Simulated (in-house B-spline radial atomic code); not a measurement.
# Hs⁷⁰⁺: excited configurations

Aim: the energies of several excited configurations of Hs⁷⁰⁺ above a reference configuration, each from its own self-consistent run.

Method: Dirac-Hartree-Fock, average of configuration, Fermi nucleus, basis-set limit. Code: in-house B-spline radial atomic code version 1.

**1. Starting point**

```
element       : hassium (Z = 108)
charge        : +70
electrons     : 38
configuration : [Kr] 4d2
Hamiltonian   : Dirac-Coulomb
nucleus       : Fermi, rms radius 5.967 fm
```

Outer shells as boxes (Hund's rule):

[Kr] 4d2
```
[Kr] core
4d [↑ ][↑ ][  ][  ][  ]
```

The boxes draw the filling by Hund's rule, which heavy ions in jj coupling don't follow; these runs average over all states of the configuration.

The run's settings:

```ini
Z = 108
electrons = 38.0
configuration = [Kr] 4d2
hamiltonian = dirac
method = hf
spin_polarised = False
nucleus = fermi
rms_radius = 5.966643181944908
mass_number = 269
atomic_mass = 269.133649
speed_of_light = 137.035999084
```

This reference run was done before. Its total energy is -38442.492974 hartree, and its levels are (the highest eight at most):

| orbital | occupation | energy (eV) | <r> (bohr) |
| --- | --- | --- | --- |
| 3p3/2 | 4 | -11057.4 | 0.1254 |
| 3d3/2 | 4 | -10361.6 | 0.1072 |
| 3d5/2 | 6 | -9965.10 | 0.1131 |
| 4s1/2 | 2 | -6500.39 | 0.2273 |
| 4p1/2 | 2 | -6272.94 | 0.2217 |
| 4p3/2 | 4 | -5521.47 | 0.2524 |
| 4d3/2 | 0.8 | -5221.29 | 0.2390 |
| 4d5/2 | 1.2 | -5083.88 | 0.2469 |

**2. Configuration [Ar] 3d9 4s2 4p6 4d2 5p1**

The settings differ from step 1 so:

```diff
@@ -2,3 +2,3 @@
 electrons = 38.0
-configuration = [Kr] 4d2
+configuration = [Ar] 3d9 4s2 4p6 4d2 5p1
 hamiltonian = dirac
```

Main fields of the result record, rounded:

```text
{
  "status": "converged",
  "iterations": 8,
  "energy [hartree]": {"total": -38197.2787802, "kinetic": 54023.3704361, "nuclear": -97792.0853027, "coulomb": 5999.97725436, "exact_exchange": -428.541168013},
  "breit [hartree]": {"gaunt": 72.5996, "retardation": -7.189186, "frequency_dependence": -2.179684},
  "qed [hartree]": {"self_energy": 71.53264, "uehling": -23.74241, "wichmann_kroll": 1.466834},
  "recoil [hartree]": 0.04247868,
  "total_with_corrections [hartree]": -38084.7485093,
  "orbitals [hartree, bohr; first row names the columns]": [
    ["name", "occ", "eps", "<r>"],
    ["1s1/2", 2.0, -6584.997, 0.010518],
    ["2s1/2", 2.0, -1459.9961, 0.043123],
    ["2p1/2", 2.0, -1422.0659, 0.033879],
    ["2p3/2", 4.0, -1096.5533, 0.046452],
    ["3s1/2", 2.0, -508.90746, 0.11213],
    ["3p1/2", 2.0, -491.82591, 0.10401],
    ["3p3/2", 4.0, -410.20608, 0.12495],
    ["3d3/2", 3.6, -385.37899, 0.1067],
    ["3d5/2", 5.4, -370.67165, 0.11251],
    ["4s1/2", 2.0, -240.96961, 0.22609],
    ["4p1/2", 2.0, -232.70369, 0.22044],
    ["4p3/2", 4.0, -204.71218, 0.25091],
    ["4d3/2", 0.8, -193.8289, 0.23733],
    ["4d5/2", 1.2, -188.68902, 0.24513],
    ["5p1/2", 0.33333, -134.76801, 0.38324],
    ["5p3/2", 0.66667, -122.43122, 0.42349]
  ],
  "sum_r [bohr^k]": {"-1": 906.0901, "1": 5.07542, "2": 1.109477},
  "energy_minus_base [hartree]": 245.214194,
  "energy_minus_base_with_corrections [hartree]": 244.850838
}
```

Wall time 0.63 s (1 thread, shared host).

energy_minus_base is the energy less that of the reference run.

**3. Configuration [Ar] 3d10 4s2 4p5 4d2 7s1**

The settings differ from step 2 so:

```diff
@@ -2,3 +2,3 @@
 electrons = 38.0
-configuration = [Ar] 3d9 4s2 4p6 4d2 5p1
+configuration = [Ar] 3d10 4s2 4p5 4d2 7s1
 hamiltonian = dirac
```

Main fields:

```text
{
  "status": "converged",
  "iterations": 8,
  "energy [hartree]": {"total": -38294.3973253, "kinetic": 54073.2422529, "nuclear": -97986.8859801, "coulomb": 6054.08055445, "exact_exchange": -434.83415254},
  "breit [hartree]": {"gaunt": 72.6869, "retardation": -7.186676, "frequency_dependence": -2.152781},
  "qed [hartree]": {"self_energy": 71.46544, "uehling": -23.73404, "wichmann_kroll": 1.465885},
  "recoil [hartree]": 0.04252058,
  "total_with_corrections [hartree]": -38181.8100827,
  "orbitals [hartree, bohr; first row names the columns]": [
    ["name", "occ", "eps", "<r>"],
    ["1s1/2", 2.0, -6582.9043, 0.010518],
    ["2s1/2", 2.0, -1457.3793, 0.043128],
    ["2p1/2", 2.0, -1419.4686, 0.033885],
    ["2p3/2", 4.0, -1093.9495, 0.046473],
    ["3s1/2", 2.0, -507.554, 0.11234],
    ["3p1/2", 2.0, -490.34632, 0.10431],
    ["3p3/2", 4.0, -409.12828, 0.12541],
    ["3d3/2", 4.0, -383.70251, 0.10708],
    ["3d5/2", 6.0, -369.09845, 0.11293],
    ["4s1/2", 2.0, -240.79864, 0.22667],
    ["4p1/2", 1.6667, -232.69326, 0.22105],
    ["4p3/2", 3.3333, -204.92406, 0.25145],
    ["4d3/2", 0.8, -193.87871, 0.23816],
    ["4d5/2", 1.2, -188.79036, 0.24591],
    ["7s1/2", 1.0, -63.983062, 0.83281]
  ],
  "sum_r [bohr^k]": {"-1": 907.8938, "1": 5.380164, "2": 1.646879},
  "energy_minus_base [hartree]": 148.095649,
  "energy_minus_base_with_corrections [hartree]": 147.789264
}
```

Run time: 0.63 s. Hardware: 1 thread, shared host.

**4. Run with [Ar] 3d10 4s2 4p5 4d2 7g1**

The settings differ from step 3 so:

```diff
@@ -2,3 +2,3 @@
 electrons = 38.0
-configuration = [Ar] 3d10 4s2 4p5 4d2 7s1
+configuration = [Ar] 3d10 4s2 4p5 4d2 7g1
 hamiltonian = dirac
```

Main fields:

```text
{
  "status": "converged",
  "iterations": 8,
  "energy [hartree]": {"total": -38282.9342504, "kinetic": 54046.4218134, "nuclear": -97946.0976292, "coulomb": 6051.37711716, "exact_exchange": -434.635551786},
  "breit [hartree]": {"gaunt": 72.63465, "retardation": -7.179168, "frequency_dependence": -2.153646},
  "qed [hartree]": {"self_energy": 71.41264, "uehling": -23.71519, "wichmann_kroll": 1.464829},
  "recoil [hartree]": 0.04251559,
  "total_with_corrections [hartree]": -38170.4276188,
  "orbitals [hartree, bohr; first row names the columns]": [
    ["name", "occ", "eps", "<r>"],
    ["1s1/2", 2.0, -6583.1218, 0.010518],
    ["2s1/2", 2.0, -1457.5003, 0.043127],
    ["2p1/2", 2.0, -1419.6201, 0.033883],
    ["2p3/2", 4.0, -1094.0746, 0.046472],
    ["3s1/2", 2.0, -507.59256, 0.11234],
    ["3p1/2", 2.0, -490.40374, 0.10431],
    ["3p3/2", 4.0, -409.16961, 0.1254],
    ["3d3/2", 4.0, -383.75861, 0.10707],
    ["3d5/2", 6.0, -369.14964, 0.11292],
    ["4s1/2", 2.0, -240.80262, 0.22669],
    ["4p1/2", 1.6667, -232.71016, 0.22105],
    ["4p3/2", 3.3333, -204.9414, 0.25146],
    ["4d3/2", 0.8, -193.89992, 0.23816],
    ["4d5/2", 1.2, -188.81127, 0.24591],
    ["7g7/2", 0.44444, -52.590144, 0.86875],
    ["7g9/2", 0.55556, -52.463648, 0.87145]
  ],
  "sum_r [bohr^k]": {"-1": 907.5156, "1": 5.417456, "2": 1.731149},
  "energy_minus_base [hartree]": 159.558724,
  "energy_minus_base_with_corrections [hartree]": 159.171728
}
```

Run time: 0.81 s. Hardware: 1 thread, shared host.

**5. [Ar] 3d10 4s2 4p5 4d2 8s1**

The settings differ from step 4 so:

```diff
@@ -2,3 +2,3 @@
 electrons = 38.0
-configuration = [Ar] 3d10 4s2 4p5 4d2 7g1
+configuration = [Ar] 3d10 4s2 4p5 4d2 8s1
 hamiltonian = dirac
```

Main fields:

```text
{
  "status": "converged",
  "iterations": 8,
  "energy [hartree]": {"total": -38278.019512, "kinetic": 54051.3954499, "nuclear": -97935.2028357, "coulomb": 6040.50545899, "exact_exchange": -434.717585319},
  "breit [hartree]": {"gaunt": 72.66767, "retardation": -7.183812, "frequency_dependence": -2.153166},
  "qed [hartree]": {"self_energy": 71.44692, "uehling": -23.72739, "wichmann_kroll": 1.465513},
  "recoil [hartree]": 0.04249379,
  "total_with_corrections [hartree]": -38165.4612838,
  "orbitals [hartree, bohr; first row names the columns]": [
    ["name", "occ", "eps", "<r>"],
    ["1s1/2", 2.0, -6583.3265, 0.010518],
    ["2s1/2", 2.0, -1457.7689, 0.043128],
    ["2p1/2", 2.0, -1419.8687, 0.033884],
    ["2p3/2", 4.0, -1094.3408, 0.046473],
    ["3s1/2", 2.0, -507.91396, 0.11234],
    ["3p1/2", 2.0, -490.71347, 0.10431],
    ["3p3/2", 4.0, -409.48802, 0.1254],
    ["3d3/2", 4.0, -384.06874, 0.10707],
    ["3d5/2", 6.0, -369.46263, 0.11292],
    ["4s1/2", 2.0, -241.12306, 0.22666],
    ["4p1/2", 1.6667, -233.02405, 0.22103],
    ["4p3/2", 3.3333, -205.24645, 0.25142],
    ["4d3/2", 0.8, -194.20602, 0.23812],
    ["4d5/2", 1.2, -189.11549, 0.24587],
    ["8s1/2", 1.0, -47.604985, 1.1189]
  ],
  "sum_r [bohr^k]": {"-1": 907.4151, "1": 5.665861, "2": 2.268467},
  "energy_minus_base [hartree]": 164.473462,
  "energy_minus_base_with_corrections [hartree]": 164.138063
}
```

Wall time 1.1 s (1 thread, shared host).

**6. [Kr] 4d1 7f1**

The settings differ from step 5 so:

```diff
@@ -2,3 +2,3 @@
 electrons = 38.0
-configuration = [Ar] 3d10 4s2 4p5 4d2 8s1
+configuration = [Kr] 4d1 7f1
 hamiltonian = dirac
```

Main fields:

```text
{
  "status": "converged",
  "iterations": 8,
  "energy [hartree]": {"total": -38307.750318, "kinetic": 54110.2861404, "nuclear": -98036.2118554, "coulomb": 6056.76161814, "exact_exchange": -438.586221177},
  "breit [hartree]": {"gaunt": 72.85666, "retardation": -7.206169, "frequency_dependence": -2.172092},
  "qed [hartree]": {"self_energy": 71.47933, "uehling": -23.72821, "wichmann_kroll": 1.465859},
  "recoil [hartree]": 0.04248116,
  "total_with_corrections [hartree]": -38195.0124655,
  "orbitals [hartree, bohr; first row names the columns]": [
    ["name", "occ", "eps", "<r>"],
    ["1s1/2", 2.0, -6582.5342, 0.010518],
    ["2s1/2", 2.0, -1457.3842, 0.04313],
    ["2p1/2", 2.0, -1419.4477, 0.033885],
    ["2p3/2", 4.0, -1093.9926, 0.046472],
    ["3s1/2", 2.0, -507.61626, 0.11234],
    ["3p1/2", 2.0, -490.44674, 0.10423],
    ["3p3/2", 4.0, -409.2156, 0.12526],
    ["3d3/2", 4.0, -383.74643, 0.10708],
    ["3d5/2", 6.0, -369.13836, 0.11293],
    ["4s1/2", 2.0, -241.04586, 0.22672],
    ["4p1/2", 2.0, -232.6783, 0.22115],
    ["4p3/2", 4.0, -204.8875, 0.25163],
    ["4d3/2", 0.4, -194.0539, 0.23814],
    ["4d5/2", 0.6, -188.96266, 0.24592],
    ["7f5/2", 0.42857, -54.23141, 0.8963],
    ["7f7/2", 0.57143, -53.950315, 0.90168]
  ],
  "sum_r [bohr^k]": {"-1": 908.3502, "1": 5.445447, "2": 1.786781},
  "energy_minus_base [hartree]": 134.742656,
  "energy_minus_base_with_corrections [hartree]": 134.586882
}
```

It took 0.77 s on 1 thread, shared host.

**7. All configurations in order**

| net move | configuration | energy above the reference (eV) | with Breit, QED, recoil (eV) | largest <r> (bohr) |
| --- | --- | --- | --- | --- |
| 4d → 7f | [Kr] 4d1 7f1 | 3666.53 | 3662.30 | 0.902 |
| 4p → 7s | [Ar] 3d10 4s2 4p5 4d2 7s1 | 4029.89 | 4021.55 | 0.833 |
| 4p → 7g | [Ar] 3d10 4s2 4p5 4d2 7g1 | 4341.81 | 4331.28 | 0.871 |
| 4p → 8s | [Ar] 3d10 4s2 4p5 4d2 8s1 | 4475.55 | 4466.42 | 1.12 |
| 3d → 5p | [Ar] 3d9 4s2 4p6 4d2 5p1 | 6672.62 | 6662.73 | 0.423 |

Quantum defects of the promoted electron, δ = n − ζ/√(−2ε) with ζ = 71 and ε its orbital energy in hartree:

| promotion | δ |
| --- | --- |
| 4d → 7f | 0.172 |
| 4p → 7s | 0.724 |
| 4p → 7g | 0.072 |
| 4p → 8s | 0.724 |
| 3d → 5p | 0.537 |

What this shows: The energies run from 3666.53 eV (4d → 7f) to 6672.62 eV (3d → 5p). 1 of them lies more than 2 % above the ionisation threshold that Koopmans' theorem gives (5083.88 eV), where such states can decay by emitting an electron. Of those tabulated, the defect is largest for 7s (0.72) and least for 7g (0.07); at this charge much of the defect is relativistic. Two partly filled shells share a symmetry and can mix in the average, which may lower the energy, for: 3d → 5p. These are averages over configurations, without correlation, not spectroscopic levels.
